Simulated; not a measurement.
# Mo3Ru2: one candidate of a structure search

Aim: relax a trial structure of Mo3Ru2 and see where it ends.

Computed with an electronic-structure code (DFT PBE, scalar-relativistic, plane waves, PAW, unless a step's input says otherwise).

## Step 1: The structure to begin with

The structure is hexagonal, space group P-6m2 (No. 187). Conventional cell: a = 2.897 Å, b = 2.897 Å, c = 22.208 Å, α = 90.00°, β = 90.00°, γ = 120.00°. Mo (site symmetry 3m) is surrounded by 3 Ru at 2.78 Å and 9 Mo at 2.78 to 2.90 Å. Mo (site symmetry 3m) is surrounded by 6 Ru at 2.78 Å and 6 Mo at 2.90 Å. Mo (site symmetry -6m2) is surrounded by 6 Ru at 2.78 Å and 6 Mo at 2.90 Å. Around Mo (site symmetry -6m2) lie 12 Mo at 2.78 to 2.90 Å. Ru (site symmetry 3m) is surrounded by 6 Mo at 2.78 Å and 6 Ru at 2.90 Å.

Coordinates:

```xyz
10
Lattice="2.8971 0.0000 0.0000 -1.4485 2.5089 0.0000 0.0000 0.0000 22.2083" Properties=species:S:1:pos:R:3 pbc="T T T"
Mo    0.0000    1.6726   13.3250
Mo    0.0000    1.6726   17.7667
Mo    0.0000    1.6726    0.0000
Mo    0.0000    1.6726    4.4417
Mo    0.0000    1.6726    8.8833
Mo    1.4485    0.8363   11.1042
Ru    1.4485    0.8363   15.5458
Ru    1.4485    0.8363   19.9875
Ru    1.4485    0.8363    2.2208
Ru    1.4485    0.8363    6.6625
```

The start is an ordering of an alloy on its end members' structure types: elements ordered on the sites of the Ho type, Ru/Mo on Ho (P-6m2, No. 187).

## Step 2: The guess as it stands, on a coarse mesh

input.yaml reads:

```yaml
crystal:
  lattice:
    - [2.89707527, 0.0, 0.0]
    - [-1.44853764, 2.50894078, 0.0]
    - [0.0, 0.0, 22.20832994]
  atoms:
    - { symbol: Mo, position: [0.33333333, 0.66666667, 0.6] }
    - { symbol: Mo, position: [0.33333333, 0.66666667, 0.8] }
    - { symbol: Mo, position: [0.33333333, 0.66666667, 0.0] }
    - { symbol: Mo, position: [0.33333333, 0.66666667, 0.2] }
    - { symbol: Mo, position: [0.33333333, 0.66666667, 0.4] }
    - { symbol: Mo, position: [0.66666667, 0.33333333, 0.5] }
    - { symbol: Ru, position: [0.66666667, 0.33333333, 0.7] }
    - { symbol: Ru, position: [0.66666667, 0.33333333, 0.9] }
    - { symbol: Ru, position: [0.66666667, 0.33333333, 0.1] }
    - { symbol: Ru, position: [0.66666667, 0.33333333, 0.3] }
basis:
  ecutwfc: 420
kpoints:
  mp_grid: { grid: [6, 6, 1] }
hamiltonian:
  xc: pbe
scf:
  occupations: { method: gaussian, width: 0.1 }
  lower_state_search: "off"
output:
  forces: true
  stress: true
  eigenvalues: true
```

On the command line:

```sh
$ dft run input.yaml --threads 1 --pin off --max-ram 2560MiB --backend cpu --events-out ev --progress --plain --runs-dir out
```

The program printed (excerpt; [...] marks lines left out):

```text
Warning: RAYON_NUM_THREADS=1 ignored (pool sized by the plan → 1); use --threads N
[...]
Pseudopotentials: kind: paw
Pseudopotential: Mo, paw, valence charge 14, recommended cutoff 420 eV (normal), Mo.paw
Pseudopotential: Ru, paw, valence charge 16, recommended cutoff 420 eV (normal), Ru.paw
Functional definition: PBE
[...]
Crystal: 10 atoms, lattice volume = 161.423 Å³
Basis set: ecut = 420 eV, 3123 PW (Γ), exchange–correlation on 40×40×300 points (8 copies of the dense FFT grid, shifted against one another)
Bands: 89, of which v1, the nominal top of the filled ones, is band 74 counted from 1 (73 counted from 0)
Symmetry: 12 space group operations
Space group: P-6m2 (ITA 187), of the structure as read, at distance tolerance 5.4e-5 Å
[...]
Entropy (-TS):   -0.087639 eV (-8.764 meV/atom)
Fermi energy:    19.577744 eV
[...]
--- Forces (eV/Å), atoms counted from 1 ---
  atom   1  Mo    -0.00000000    -0.00000000     0.69681602
  atom   2  Mo    -0.00000000    -0.00000000    -0.15644344
  atom   3  Mo     0.00000000    -0.00000000     0.00000000
  atom   4  Mo    -0.00000000    -0.00000000     0.15644344
  atom   5  Mo    -0.00000000    -0.00000000    -0.69681602
  atom   6  Mo     0.00000000     0.00000000     0.00000000
  atom   7  Ru     0.00000000     0.00000000     0.01657015
  atom   8  Ru     0.00000000     0.00000000     0.02304494
[...]
--- Stress (GPa, compression-positive) ---
      -18.177388       0.000000       0.000000
        0.000000     -18.177388       0.000000
        0.000000       0.000000     -10.560841
  P = ⅓ Tr σ = -15.6385 GPa (-156.385 kbar)
--- Band table (eV; the first three rows and the last of 7) ---
[...]
```

Wall time 4.5 s (1 thread of Intel Xeon 6975P-C (Granite Rapids), shared host); peak memory 0.48 GiB.

From the probe: pressure -15.6 GPa, largest force 0.70 eV/Å, gap on this mesh none (metal). A guess like this is first relaxed loosely on the coarse mesh.

(Part 1 of 4 ends here.)
